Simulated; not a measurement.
# Na3PS4: a relaxation

Aim: relax the cell and atoms of Na3PS4.

Computed with an electronic-structure code (DFT PBE, scalar-relativistic, plane waves, PAW, unless a step's input says otherwise).

## Step 1: Starting point

It takes space group I-43m (No. 217, cubic). The conventional cell has a = 6.947 Å, b = 6.947 Å, c = 6.947 Å, α = 90.00°, β = 90.00°, γ = 90.00°. Around Na (site symmetry -42m) lie 4 S at 2.84 Å. P (site symmetry -43m) has 4 S at 2.06 Å as nearest neighbours. Around S (site symmetry 3m) lie 1 P at 2.06 Å and 3 Na at 2.84 Å.

Coordinates:

```
CELL_PARAMETERS angstrom
-3.47333 3.47333 3.47333
3.47333 -3.47333 3.47333
3.47333 3.47333 -3.47333
ATOMIC_POSITIONS crystal
Na 0.00000 0.50000 0.50000
Na 0.50000 0.50000 0.00000
Na 0.50000 0.00000 0.50000
P 0.00000 0.00000 0.00000
S 0.34167 0.00000 0.00000
S 0.65833 0.65833 0.65833
S 0.00000 0.00000 0.34167
S 0.00000 0.34167 0.00000
```

The structure comes from the Materials Project (structure only).

## Step 2: Probe: one point at the start

Input file input.yaml:

```yaml
crystal:
  lattice:
    - [-3.47333428, 3.47333428, 3.47333428]
    - [3.47333428, -3.47333428, 3.47333428]
    - [3.47333428, 3.47333428, -3.47333428]
  atoms:
    - { symbol: Na, position: [0.0, 0.5, 0.5] }
    - { symbol: Na, position: [0.5, 0.5, 0.0] }
    - { symbol: Na, position: [0.5, 0.0, 0.5] }
    - { symbol: P, position: [0.0, 0.0, 0.0] }
    - { symbol: S, position: [0.34167049, 0.0, 0.0] }
    - { symbol: S, position: [0.65832951, 0.65832951, 0.65832951] }
    - { symbol: S, position: [0.0, 0.0, 0.34167049] }
    - { symbol: S, position: [0.0, 0.34167049, 0.0] }
basis:
  ecutwfc: 420
kpoints:
  mp_grid: { grid: [4, 4, 4] }
hamiltonian:
  xc: pbe
scf:
  occupations: { method: gaussian, width: 0.1 }
output:
  forces: true
  stress: true
  eigenvalues: true
```

The run is started by

```console
$ dft run input.yaml --threads 4 --pin off --max-ram 9216MiB --backend cpu --events-out ev --progress --plain --runs-dir out
```

Output, shortened:

```text
[...]
SCF converged after 8 iterations
Free energy (F): -8830.224486 eV
[...]
E sigma→0 (E₀):  -8830.224486 eV
Fermi energy:    5.283772 eV
[...]
--- Forces (eV/Å), atoms counted from 1 ---
  atom   1  Na     0.00000000    -0.00000000     0.00000000
  atom   2  Na    -0.00000000    -0.00000000    -0.00000000
  atom   3  Na    -0.00000000     0.00000000    -0.00000000
  atom   4  P      0.00000000     0.00000000     0.00000000
  atom   5  S     -0.17894392     0.17894392     0.17894392
  atom   6  S     -0.17894392    -0.17894392    -0.17894392
  atom   7  S      0.17894392     0.17894392    -0.17894392
  atom   8  S      0.17894392    -0.17894392     0.17894392
[...]
--- Stress (GPa, compression-positive) ---
        1.905435       0.000000      -0.000000
       -0.000000       1.905435      -0.000000
       -0.000000      -0.000000       1.905435
  P = ⅓ Tr σ = 1.9054 GPa (19.054 kbar)
--- Band table (eV; the first three rows and the last of 8) ---
[...]
```

It took 1 s on 4 threads of AMD EPYC 7R13 (Zen 3), shared host; peak memory 0.5 GiB.

The probe gives pressure 1.9 GPa, largest force 0.31 eV/Å, gap on this mesh 2.30 eV. By this gap the next run takes a mesh of 6×6×6 and a smearing of 0.02 eV.

## Step 3: Full relaxation

Edit input.yaml of step 2 so:

```diff
@@ -17,3 +17,3 @@
 kpoints:
-  mp_grid: { grid: [4, 4, 4] }
+  mp_grid: { grid: [6, 6, 6] }
 hamiltonian:
@@ -21,3 +21,3 @@
 scf:
-  occupations: { method: gaussian, width: 0.1 }
+  occupations: { method: gaussian, width: 0.02 }
 output:
@@ -26 +26,10 @@
   eigenvalues: true
+  write_density: true
+  write_potential: true
+  elf: true
+  volumetric_format: npy
+relax:
+  adjacent_minimum: "off"
+  f_tol: 0.005
+  max_steps: 80
+  cell: { stress_tol: 0.05 }
```

The run is started by

```console
$ dft run input.yaml --threads 4 --pin off --max-ram 9216MiB --backend cpu --events-out ev --progress --plain --runs-dir out
```

Output:

```text
Warning: RAYON_NUM_THREADS=4 ignored (pool sized by the plan → 4); use --threads N
Engine: dft, x86_64-unknown-linux-gnu
Pseudopotentials: kind: paw
Pseudopotential: Na, paw, valence charge 9, recommended cutoff 420 eV (normal), Na.paw
Pseudopotential: P, paw, valence charge 5, recommended cutoff 420 eV (normal), P.paw
Pseudopotential: S, paw, valence charge 6, recommended cutoff 420 eV (normal), S.paw
Functional definition: PBE
  parameter kappa = 0.804
  parameter beta = 0.06672455060314922
  exchange = pbe_x(kappa = kappa, mu = beta*pi^2/3)
  correlation = pbe_c(beta = beta)
Crystal: 8 atoms, lattice volume = 167.610 Å³
Basis set: ecut = 420 eV, 3319 PW (Γ), exchange–correlation on 90×90×90 points (8 copies of the dense FFT grid, shifted against one another)
Bands: 36, of which v1, the nominal top of the filled ones, is band 28 counted from 1 (27 counted from 0)
Symmetry: 24 space group operations
Space group: I-43m (ITA 217), of the structure as read, at distance tolerance 5.5e-5 Å
k-points: 16 of 216 (time reversal used)
Non-local potential: Na, projectors of the file, l = 0: 3, l = 1: 2, l = 2: 1
Non-local potential: P, projectors of the file, l = 0: 2, l = 1: 2, l = 2: 2
Non-local potential: S, projectors of the file, l = 0: 2, l = 1: 2, l = 2: 2
PAW form: soft (Blöchl's): semilocal exchange-correlation on the pseudo side does not see the compensation charge
PAW one-centre angular grid: Na, 110 points (default); XC on 64 Gauss nodes
PAW one-centre angular grid: P, 110 points (default); XC on 64 Gauss nodes
PAW one-centre angular grid: S, 110 points (default); XC on 64 Gauss nodes
Initial density: superposition of atomic densities (neutral atoms: chi_scale 0, normalization atom), corrected by the library's trained network
Initial wavefunctions: pseudopotential atomic-orbital guess
Functional: x = pbe(κ = 0.804, μ = 0.2195149727645171), c = pbe(β = 0.06672455060314922)
SCF iter   1: F=—  HF=-8830.228998 eV  |F-HF|=—  |Δ(HF+E_count)|=         —  Δρ=7.19e-4  dr2=2.92e-4  ethr=1.77e-3  ⟨swp⟩=8.2  Hψ=2816  notcnv=0  defer=2
preconditioner: auto → Resta (q_TF=auto, 2.273 Å⁻¹)  ε∞=3.5  [insulator: Δε(μ)=2.295 eV  Ē_g=10.238 eV  σ=0.020 eV  W_gap=1.00  n_scr=42 (ndim 8)  ℏωp=16.2 eV  f_vac=0.002  D(μ)=0.00/eV (n_scr^D=0)  ε∞_Penn≈3.5]
SCF iter   2: F=—  HF=-8830.224311 eV  |F-HF|=—  |Δ(HF+E_count)|=   4.69e-3  Δρ=5.07e-4  dr2=5.97e-4  ethr=5.21e-7  ⟨swp⟩=3.8  Hψ=1460  notcnv=0  defer=37
SCF iter   3: F=—  HF=-8830.224352 eV  |F-HF|=—  |Δ(HF+E_count)|=   4.16e-5  Δρ=3.00e-4  dr2=1.27e-4  ethr=5.21e-7  ⟨swp⟩=2.0  Hψ=695  notcnv=0  defer=37
SCF iter   4: F=—  HF=-8830.224573 eV  |F-HF|=—  |Δ(HF+E_count)|=   2.20e-4  Δρ=8.83e-5  dr2=2.56e-5  ethr=2.26e-7  ⟨swp⟩=2.5  Hψ=933  notcnv=0  defer=37
SCF iter   5: F=—  HF=-8830.224617 eV  |F-HF|=—  |Δ(HF+E_count)|=   4.47e-5  Δρ=4.14e-5  dr2=6.52e-6  ethr=4.57e-8  ⟨swp⟩=2.3  Hψ=670  notcnv=0  defer=37
SCF iter   6: F=—  HF=-8830.224616 eV  |F-HF|=—  |Δ(HF+E_count)|=   1.40e-6  Δρ=1.74e-5  dr2=1.12e-6  ethr=1.16e-8  ⟨swp⟩=2.0  Hψ=646  notcnv=0  defer=37
SCF iter   7: F=—  HF=-8830.224616 eV  |F-HF|=—  |Δ(HF+E_count)|=   2.92e-7  Δρ=6.09e-6  dr2=1.61e-7  ethr=2.00e-9  ⟨swp⟩=2.1  Hψ=659  notcnv=0  defer=37
SCF iter   8: F=-8830.224616 eV  HF=-8830.224616 eV  |F-HF|=3.28e-8  |Δ(HF+E_count)|=   3.90e-8  Δρ=2.96e-6  dr2=3.72e-8  ethr=1.79e-10  ⟨swp⟩=14.1  Hψ=3817  notcnv=0
SCF 1 converged in 8 iterations: F = -8830.224616 eV  dr2 = 3.72e-8
relax step   1: F+E_penalty+E_count = -8830.22461572 eV  Δ(F+E_penalty+E_count) = +0.000e0 eV  max|allowed force component| = 1.790e-1 eV/Å  Δτ_max = 0.0000 Å  P = +1.906 GPa  Ω = 167.610 Å³  (8 SCF iters, dr2 threshold 1.00e-7 eV, accepted)
Crystal: 8 atoms, lattice volume = 173.720 Å³
Basis set: ecut = 420 eV, 3463 PW (Γ), exchange–correlation on 90×90×90 points (8 copies of the dense FFT grid, shifted against one another)
Initial density: handed on by an earlier stage of this run
Initial wavefunctions: those handed on with the density
iter 1 solved again at ethr=1.05e-5 eV; its pass at ethr=3.10e-3 eV (dr2=5.87e-3 eV) is discarded
SCF iter   1: F=—  HF=-8830.262332 eV  |F-HF|=—  |Δ(HF+E_count)|=         —  Δρ=1.72e-3  dr2=5.66e-3  ethr=1.05e-5  ⟨swp⟩=2.9  Hψ=3000  notcnv=0
preconditioner: auto → Resta (q_TF=auto, 2.259 Å⁻¹)  ε∞=3.5  [insulator: Δε(μ)=2.255 eV  Ē_g=10.092 eV  σ=0.020 eV  W_gap=1.00  n_scr=42 (ndim 8)  ℏωp=15.9 eV  f_vac=0.005  D(μ)=0.00/eV (n_scr^D=0)  ε∞_Penn≈3.5]
SCF iter   2: F=—  HF=-8830.260905 eV  |F-HF|=—  |Δ(HF+E_count)|=   1.43e-3  Δρ=9.04e-4  dr2=1.68e-3  ethr=1.01e-5  ⟨swp⟩=2.0  Hψ=850  notcnv=0
SCF iter   3: F=—  HF=-8830.260456 eV  |F-HF|=—  |Δ(HF+E_count)|=   4.49e-4  Δρ=1.96e-4  dr2=1.44e-4  ethr=2.99e-6  ⟨swp⟩=1.4  Hψ=675  notcnv=0
SCF iter   4: F=—  HF=-8830.260499 eV  |F-HF|=—  |Δ(HF+E_count)|=   4.27e-5  Δρ=6.92e-5  dr2=8.00e-6  ethr=2.57e-7  ⟨swp⟩=3.0  Hψ=1041  notcnv=0
SCF iter   5: F=-8830.260504 eV  HF=-8830.260504 eV  |F-HF|=2.39e-7  |Δ(HF+E_count)|=   5.53e-6  Δρ=1.99e-5  dr2=7.77e-7  ethr=1.43e-9  ⟨swp⟩=10.9  Hψ=4787  notcnv=0
SCF 2 converged in 5 iterations: F = -8830.260504 eV  dr2 = 7.77e-7
relax step   2: F+E_penalty+E_count = -8830.26050413 eV  Δ(F+E_penalty+E_count) = -3.589e-2 eV  max|allowed force component| = 1.898e-2 eV/Å  Δτ_max = 0.0073 Å  P = +0.300 GPa  Ω = 173.720 Å³  energy of the carried Pulay correction = -2.633e-4 eV  (5 SCF iters, dr2 threshold 8.00e-7 eV, accepted)
Crystal: 8 atoms, lattice volume = 175.243 Å³
iter 1 solved again at ethr=8.95e-7 eV; its pass at ethr=3.10e-3 eV (dr2=5.01e-4 eV) is discarded
SCF iter   1: F=—  HF=-8830.261787 eV  |F-HF|=—  |Δ(HF+E_count)|=         —  Δρ=4.56e-4  dr2=5.17e-4  ethr=8.95e-7  ⟨swp⟩=2.9  Hψ=2698  notcnv=0
preconditioner: auto → Resta (q_TF=auto, 2.256 Å⁻¹)  ε∞=3.5  [insulator: Δε(μ)=2.263 eV  Ē_g=10.058 eV  σ=0.020 eV  W_gap=1.00  n_scr=42 (ndim 8)  ℏωp=15.9 eV  f_vac=0.005  D(μ)=0.00/eV (n_scr^D=0)  ε∞_Penn≈3.5]
SCF iter   2: F=—  HF=-8830.261663 eV  |F-HF|=—  |Δ(HF+E_count)|=   1.24e-4  Δρ=2.29e-4  dr2=1.15e-4  ethr=8.95e-7  ⟨swp⟩=2.6  Hψ=970  notcnv=0
SCF iter   3: F=—  HF=-8830.261693 eV  |F-HF|=—  |Δ(HF+E_count)|=   2.99e-5  Δρ=6.97e-5  dr2=1.69e-5  ethr=2.05e-7  ⟨swp⟩=1.0  Hψ=576  notcnv=0
SCF iter   4: F=—  HF=-8830.261691 eV  |F-HF|=—  |Δ(HF+E_count)|=   2.18e-6  Δρ=1.93e-5  dr2=6.40e-7  ethr=3.02e-8  ⟨swp⟩=2.1  Hψ=751  notcnv=0
SCF iter   5: F=-8830.261691 eV  HF=-8830.261691 eV  |F-HF|=1.38e-8  |Δ(HF+E_count)|=   4.21e-7  Δρ=7.15e-6  dr2=6.62e-8  ethr=4.03e-10  ⟨swp⟩=11.6  Hψ=4383  notcnv=0
SCF 3 converged in 5 iterations: F = -8830.261691 eV  dr2 = 6.62e-8
relax step   3: F+E_penalty+E_count = -8830.26169108 eV  Δ(F+E_penalty+E_count) = -1.187e-3 eV  max|allowed force component| = 2.565e-3 eV/Å  Δτ_max = 0.0038 Å  P = +0.025 GPa  Ω = 175.243 Å³  energy of the carried Pulay correction = -3.275e-4 eV  (5 SCF iters, dr2 threshold 2.26e-7 eV, accepted)
Initial wavefunctions: pseudopotential atomic-orbital guess (no wavefunctions were taken with the density)
iter 1 solved again at ethr=1.17e-6 eV; its pass at ethr=3.10e-3 eV (dr2=6.55e-4 eV) is discarded
SCF iter   1: F=—  HF=-8830.257144 eV  |F-HF|=—  |Δ(HF+E_count)|=         —  Δρ=3.17e-4  dr2=4.89e-6  ethr=1.17e-6  ⟨swp⟩=3.8  Hψ=4247  notcnv=0
preconditioner: auto → Resta (q_TF=auto, 2.256 Å⁻¹)  ε∞=3.5  [insulator: Δε(μ)=2.265 eV  Ē_g=10.057 eV  σ=0.020 eV  W_gap=1.00  n_scr=42 (ndim 8)  ℏωp=15.9 eV  f_vac=0.004  D(μ)=0.00/eV (n_scr^D=0)  ε∞_Penn≈3.5]
SCF iter   2: F=—  HF=-8830.260844 eV  |F-HF|=—  |Δ(HF+E_count)|=   3.70e-3  Δρ=1.60e-4  dr2=1.04e-6  ethr=8.73e-9  ⟨swp⟩=2.7  Hψ=1023  notcnv=0
SCF iter   3: F=—  HF=-8830.262003 eV  |F-HF|=—  |Δ(HF+E_count)|=   1.16e-3  Δρ=3.00e-5  dr2=5.51e-8  ethr=1.86e-9  ⟨swp⟩=2.2  Hψ=1028  notcnv=0
SCF iter   4: F=—  HF=-8830.262045 eV  |F-HF|=—  |Δ(HF+E_count)|=   4.16e-5  Δρ=1.45e-6  dr2=3.06e-9  ethr=9.83e-11  ⟨swp⟩=2.9  Hψ=1121  notcnv=0
SCF iter   5: F=—  HF=-8830.262045 eV  |F-HF|=—  |Δ(HF+E_count)|=   3.58e-8  Δρ=4.84e-7  dr2=6.45e-10  ethr=5.47e-12  ⟨swp⟩=2.4  Hψ=989  notcnv=0
SCF iter   6: F=—  HF=-8830.262045 eV  |F-HF|=—  |Δ(HF+E_count)|=  3.55e-10  Δρ=1.69e-7  dr2=1.32e-10  ethr=1.15e-12  ⟨swp⟩=2.0  Hψ=976  notcnv=0
SCF iter   7: F=-8830.262045 eV  HF=-8830.262045 eV  |F-HF|=3.64e-12  |Δ(HF+E_count)|=  5.64e-11  Δρ=4.24e-8  dr2=3.11e-12  ethr=1.00e-12  ⟨swp⟩=6.9  Hψ=2495  notcnv=0
SCF 4 converged in 7 iterations: F = -8830.262045 eV  dr2 = 3.11e-12
relax step   4: F+E_penalty+E_count = -8830.26204511 eV  Δ(F+E_penalty+E_count) = -3.540e-4 eV  max|allowed force component| = 2.496e-3 eV/Å  Δτ_max = 0.0000 Å  P = +0.027 GPa  Ω = 175.243 Å³  stress off target by 2.69e-2 GPa  SCF on the basis re-selected at this cell (its energy is not comparable with the rows above)  (7 SCF iters)
basis re-selected at this cell: Δ(F+E_penalty+E_count) = -3.540e-4 eV, ΔP = +0.002 GPa vs the last step (what re-selecting the basis moved, of the pressure what is left beyond the Pulay correction that the steps carried, after the strain that the cell walked since its last selection, with what the two solves' SCF thresholds leave and, on support functions, any second-order correction that the steps lacked; it is no measure of the basis error at this ecutwfc). This SCF's stress stands 2.69e-2 GPa from its target on what of the cell is left free (relax.cell.stress_tol is 5.00e-2 GPa) and its largest allowed force component is 2.50e-3 eV/Å (relax.f_tol is 5.00e-3 eV/Å): within both
SCF converged after 7 iterations
Free energy (F): -8830.262045 eV
Harris-Foulkes:  -8830.262045 eV  (|F-HF|=3.64e-12)
Internal energy: -8830.262045 eV  (E = F + TS)
E sigma→0 (E₀):  -8830.262045 eV
Fermi energy:    4.854582 eV
--- Per-component energies (eV) ---
  E_band       = -676.420889
  E_kinetic    = 865.065824
  E_local      = -4577.336087  (includes V_loc(G=0)·N_el)
  E_nonlocal   = 491.325959
  E_hartree    = 1627.909958
  E_xc         = -569.923759
  E_vxc        = -564.650909  (∫ρ·V_xc dr)
  E_paw        = -3759.749932  (= ΣΔE_a)
  E_vpaw       = -146.645563  (= ΣTr[D̂ρ^β])
  E_aug_tail   = -0.000066  (compensation charges beyond the density's cutoff)
  E_ewald      = -2907.553942
  E_smearing   = -0.000000  (= −TS)
  E_closure    = -0.000000  (closes the sum)
  Σ components = -8830.262045   (vs F -8830.262045, Δ=0.00e0)
--- Forces (eV/Å), atoms counted from 1 ---
  atom   1  Na     0.00000000    -0.00000000     0.00000000
  atom   2  Na    -0.00000000     0.00000000     0.00000000
  atom   3  Na    -0.00000000     0.00000000    -0.00000000
  atom   4  P      0.00000000     0.00000000     0.00000000
  atom   5  S     -0.00249626     0.00249626     0.00249626
  atom   6  S     -0.00249626    -0.00249626    -0.00249626
  atom   7  S      0.00249626     0.00249626    -0.00249626
  atom   8  S      0.00249626    -0.00249626     0.00249626
  max |Σ_I F_I| component: 4.99e-17 eV/Å
--- Stress (GPa, compression-positive) ---
        0.026873      -0.000000      -0.000000
        0.000000       0.026873      -0.000000
       -0.000000      -0.000000       0.026873
  P = ⅓ Tr σ = 0.0269 GPa (0.269 kbar)
--- Band table (eV; the first three rows and the last of 16) ---
  k-point 0: bands = ["-47.3360", "-47.3339", "-47.3339", "-19.2856", "-19.2856", "-19.2856", "-19.2531", "-19.2531", "-19.2531", "-19.2234", "-19.2234", "-19.2234", "-11.1453", "-8.0251", "-8.0251", "-8.0251", "-4.1873", "-1.0663", "-1.0663", "-1.0663", "2.2050", "2.2050", "2.2685", "2.2685", "2.2685", "2.8355", "2.8355", "2.8355", "6.5756", "8.3899", "8.4936", "8.4936", "8.4936", "9.2289", "9.2289", "11.0365"]
  k-point 1: bands = ["-47.3359", "-47.3340", "-47.3339", "-19.2857", "-19.2836", "-19.2834", "-19.2555", "-19.2552", "-19.2531", "-19.2239", "-19.2235", "-19.2231", "-11.1198", "-8.0849", "-8.0510", "-8.0279", "-4.1158", "-1.0921", "-1.0015", "-0.8959", "1.7984", "1.9639", "2.3906", "2.3996", "2.4639", "2.6704", "2.8431", "2.8899", "6.9855", "7.8980", "8.1935", "8.3242", "8.5554", "9.3115", "9.4875", "10.8482"]
  k-point 2: bands = ["-47.3355", "-47.3343", "-47.3339", "-19.2859", "-19.2779", "-19.2773", "-19.2617", "-19.2610", "-19.2530", "-19.2248", "-19.2236", "-19.2225", "-11.0664", "-8.2049", "-8.1007", "-8.0335", "-3.9701", "-1.1408", "-0.8298", "-0.5209", "1.5250", "1.6950", "1.8041", "2.3984", "2.4738", "2.7352", "3.0436", "3.2063", "7.1172", "7.5317", "7.8468", "8.1936", "9.0396", "9.1546", "9.8281", "10.4799"]
  k-point 15: bands = ["-47.3353", "-47.3353", "-47.3332", "-19.2866", "-19.2866", "-19.2866", "-19.2528", "-19.2528", "-19.2528", "-19.2235", "-19.2235", "-19.2235", "-10.9641", "-8.2257", "-8.2257", "-8.2257", "-3.6189", "-0.3539", "-0.3539", "-0.3539", "0.6613", "0.6613", "1.7172", "1.7172", "1.7172", "3.7222", "3.7222", "3.7222", "5.9868", "7.9921", "7.9921", "7.9921", "9.2855", "9.2855", "10.2723", "10.2723"]
--- Relaxed structure (3 steps of the walk, 3 accepted, 1 SCFs on fresh bases) ---
  F+E_penalty+E_count = -8830.26204511 eV   max|allowed force component| = 2.496e-3 eV/Å   (the final SCF, on the basis selected at the relaxed cell)
  cell:  # Å, volume = 175.2431 Å³
    - [-3.5252801694440317, 3.5252801694440317, 3.5252801694440317]
    - [3.5252801694440317, -3.5252801694440317, 3.5252801694440317]
    - [3.5252801694440317, 3.5252801694440317, -3.5252801694440317]
  atoms:
    - { symbol: Na, position: [3.9018781561298046e-20, 0.5, 0.5] }
    - { symbol: Na, position: [0.5, 0.5, 1.5607512624518977e-20] }
    - { symbol: Na, position: [0.5, 5.462629418581701e-20, 0.5] }
    - { symbol: P, position: [3.901878156129797e-20, 5.462629418581735e-20, 1.560751262451953e-20] }
    - { symbol: S, position: [0.3398233423928886, 0.0, 0.0] }
    - { symbol: S, position: [0.6601766576071114, 0.6601766576071114, 0.6601766576071114] }
    - { symbol: S, position: [0.0, 0.0, 0.3398233423928886] }
    - { symbol: S, position: [0.0, 0.3398233423928886, 0.0] }
```

It took 8.2 s on 4 threads of AMD EPYC 7R13 (Zen 3), shared host; peak memory 0.59 GiB.

Relaxation path:

```csv
step,E - E(step 1) (eV/cell),largest force component (eV/Å),pressure (GPa),volume (Å³)
1,0.0000,0.1790,1.91,167.61
2,-0.0359,0.0190,0.30,173.72
3,-0.0371,0.0026,0.02,175.24
4,-0.0374,0.0025,0.03,175.24
```

Step 1 is the start. Step 4 repeats the geometry before it on a plane-wave basis chosen anew for that cell, so its energy need not be comparable with the rows above.

Lengths and angles in the start's conventional setting:

|  | before | after | change |
| --- | --- | --- | --- |
| a (Å) | 6.947 | 7.051 | +1.5 % |
| b (Å) | 6.947 | 7.051 | +1.5 % |
| c (Å) | 6.947 | 7.051 | +1.5 % |
| volume (Å³/atom) | 20.95 | 21.91 | +4.6 % |
| shortest distance (Å) | 2.055 | 2.075 | +0.9 % |
| space group (0.01 Å) | I-43m | I-43m | same |

The run keeps the 24 symmetry operations of the start, so it could not have lowered the symmetry.

Axes a, b and c in the maps are those of this run's conventional cell (a, b, c = 7.051, 7.051, 7.051 Å).

Density in a lattice plane of the grid's cell (edges 7.05 and 7.05 Å, at 0.000 of the third edge), which holds Na and P.

Ten even steps from '0' (0.01 e/Å³) to '9' (19.55 e/Å³):
```
000000000003530000000000
000000000000000000000000
000000000000000000000000
000000000000000000000000
000000000000000000000000
000000000000000000000000
000000000000000000000000
000000000000000000000000
530000000003530000000003
961000000016961000000016
530000000003530000000003
000000000000000000000000
000000000000000000000000
000000000000000000000000
000000000000000000000000
000000000000000000000000
000000000000000000000000
000000000000000000000000
000000000003530000000000
000000000016961000000000
```
Columns run along the first of these edges and rows up along the second, over one cell in 24 and 20 even steps from the bottom left corner. Atoms in the plane (fractional): Na at (0.50, 0.00), Na at (0.00, 0.50), Na at (0.50, 0.50), P at (0.00, 0.00).

ELF in the same plane.

Values, 12 rows by 12 columns:
```
0.40 0.76 0.50 0.34 0.05 0.28 0.63 0.28 0.05 0.34 0.50 0.75
0.37 0.50 0.62 0.69 0.40 0.01 0.01 0.02 0.39 0.69 0.62 0.50
0.09 0.34 0.69 0.66 0.25 0.04 0.01 0.04 0.25 0.65 0.69 0.34
0.02 0.05 0.40 0.26 0.05 0.01 0.01 0.01 0.05 0.25 0.39 0.05
0.61 0.29 0.01 0.04 0.01 0.35 0.63 0.35 0.01 0.04 0.02 0.28
0.15 0.63 0.01 0.01 0.01 0.63 0.15 0.63 0.01 0.01 0.01 0.63
0.61 0.29 0.02 0.04 0.01 0.35 0.63 0.35 0.01 0.04 0.01 0.28
0.02 0.05 0.40 0.25 0.05 0.01 0.01 0.01 0.05 0.25 0.40 0.05
0.09 0.34 0.69 0.66 0.25 0.04 0.01 0.04 0.26 0.66 0.69 0.34
0.37 0.50 0.62 0.69 0.40 0.02 0.01 0.01 0.40 0.69 0.62 0.50
0.41 0.76 0.50 0.34 0.05 0.29 0.63 0.29 0.05 0.34 0.50 0.76
0.03 0.41 0.37 0.09 0.02 0.61 0.15 0.61 0.02 0.09 0.37 0.40
```
Columns run along the first of these edges and rows up along the second, over one cell in 12 and 12 even steps from the bottom left corner. Atoms in the plane (fractional): Na at (0.50, 0.00), Na at (0.00, 0.50), Na at (0.50, 0.50), P at (0.00, 0.00).

Both are smooth fields of the valence electrons: close to the nuclei they are not physical.

Outside the cores ELF peaks at 0.92 in the shell around S, 0.9 Å from S; 0.89 on the P–S line, 0.8 Å from P.

(Part 1 of 2 ends here.)
